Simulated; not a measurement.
Debugging a check of forces and pressure against finite differences of LiMg3 (distorted cell) (the Python package of the program (0.2.0)).

`run_fdcheck.py`
```python
'''Do the forces of LiMg3 match the slope of the free energy with displaced atoms.'''

import logging
import sys

import dft as az
import numpy as np

logging.basicConfig(stream=sys.stdout, format='%(levelname)s:%(name)s:%(message)s')
log = logging.getLogger('dft_job')
log.setLevel(logging.INFO)

VECTORS = np.array([
    [3.10495, 0.01924, 0.0191],
    [-1.53581, 2.63576, -0.01432],
    [0.06143, -0.01772, 10.19489],
])
SITES = [
    ('Li', (0.67104, 0.3419, 0.50542)),
    ('Mg', (0.6603, 0.32415, 0.00334)),
    ('Mg', (0.01852, 0.02161, 0.7244)),
    ('Mg', (0.02841, 0.01046, 0.24872)),
]


def crystal_on(cell):
    crystal = az.Crystal(lattice=az.Lattice.of(cell))
    for symbol, position in SITES:
        crystal = crystal.atom(symbol, position)
    return crystal

def solve(crystal):
    return (
        crystal.calculation()
        .functional(az.Functional.R2SCAN)
        .occupations('fermi_dirac', width=0.15)
        .basis(650, xc_grid=2)
        .kpoints(6, 6, 2)
        .scf(tolerance=1e-09)
        .stress()
        .run(threads=1)
    ).report


centre = solve(crystal_on(VECTORS))
start = crystal_on(VECTORS)
# central difference: F = -(E(+h) - E(-h)) / 2h
log.info(f'force on atom 3 along y: analytic {centre["forces_ev_ang"][3][1]:.4f} eV/A')
for h in (0.005, 0.02):
    shift = np.eye(3)[1] * h @ np.linalg.inv(VECTORS)
    plus, minus = (solve(start.move(3, to=np.array(SITES[3][1]) + sign * shift))['lagrangian_ev'] for sign in (1, -1))
    log.info(f'  step {h} A: numerical {-(plus - minus) / (2 * h):.4f} eV/A')
# P = -dF/dV; the difference feels the change of the plane-wave count with the cell
volume = abs(np.linalg.det(VECTORS))
larger, smaller = (solve(crystal_on(VECTORS * (1 + sign * 0.005) ** (1 / 3)))['lagrangian_ev'] for sign in (1, -1))
numerical = -(larger - smaller) / (0.01 * volume) * 160.21766
log.info(f'pressure: analytic {np.trace(centre["stress_gpa"]) / 3:.3f}, numerical {numerical:.3f} GPa')
```

```console
$ python run_fdcheck.py
DeckWarning: output.stress: scf.convergence.dr2_threshold = 1e-9 eV is looser than the 4e-10 eV advised for a printed stress (1e-10 eV for each atom of the cell: 4). What an SCF threshold leaves in a stress goes as its square root, and in the free energy as the threshold itself, and one threshold admits the most on a small cell: of the crystals measured, under no hybrid functional and no lock of the moments, on runs that ended without the residual-converged pass, on stresses that held no estimate of that error, the worst erred by over 100 MPa in a component at 1e-7 eV an atom and by under 5 at 1e-10. Set scf.convergence.dr2_threshold to 4e-10 eV or tighter. The threshold is an SCF's pass mark: one that does not reach it within its budget of iterations ends unconverged, or closes short of it on a stop that the run arms, and scf.convergence.dr2_threshold's page says what that costs each kind of run
Traceback (most recent call last):
  File "run_fdcheck.py", line 48, in <module>
    log.info(f'force on atom 3 along y: analytic {centre["forces_ev_ang"][3][1]:.4f} eV/A')
                                                  ~~~~~~^^^^^^^^^^^^^^^^^
KeyError: 'forces_ev_ang'
$ echo $?
1
```
(Warnings from the package without file and line.)

What is wrong, and how is it mended?

The fault: the script reads a product that it never asked for. Mended:

```diff
--- before
+++ after
@@ -39,2 +39,3 @@
         .scf(tolerance=1e-09)
+        .forces()
         .stress()
```

With that change:

```console
$ python run_fdcheck.py
DeckWarning: output.stress: scf.convergence.dr2_threshold = 1e-9 eV is looser than the 4e-10 eV advised for a printed stress (1e-10 eV for each atom of the cell: 4). What an SCF threshold leaves in a [...]
INFO:dft_job:force on atom 3 along y: analytic -0.0046 eV/A
INFO:dft_job:  step 0.005 A: numerical -0.0046 eV/A
INFO:dft_job:  step 0.02 A: numerical -0.0045 eV/A
INFO:dft_job:pressure: analytic 2.012, numerical 2.013 GPa
```
(Warnings from the package without file and line, shortened.)

What to keep in mind:
- The mesh is modest for a metal, so energies can be off by several to tens of meV an atom and pressures by half a GPa or more; differences at equal mesh fare better.
- The smearing is wide enough that free energy and stress hold a thermal part of the electrons.
- Pressure is positive in compression.
- The cell is a database structure, distorted on purpose.
- The central difference errs as the square of the step, so the shorter step is the fairer test; what remains comes from the finite grid and the SCF threshold.
- Run time: 2.5 min on 1 thread of Arm Neoverse V1 (shared host), peak memory 0.48 GiB.
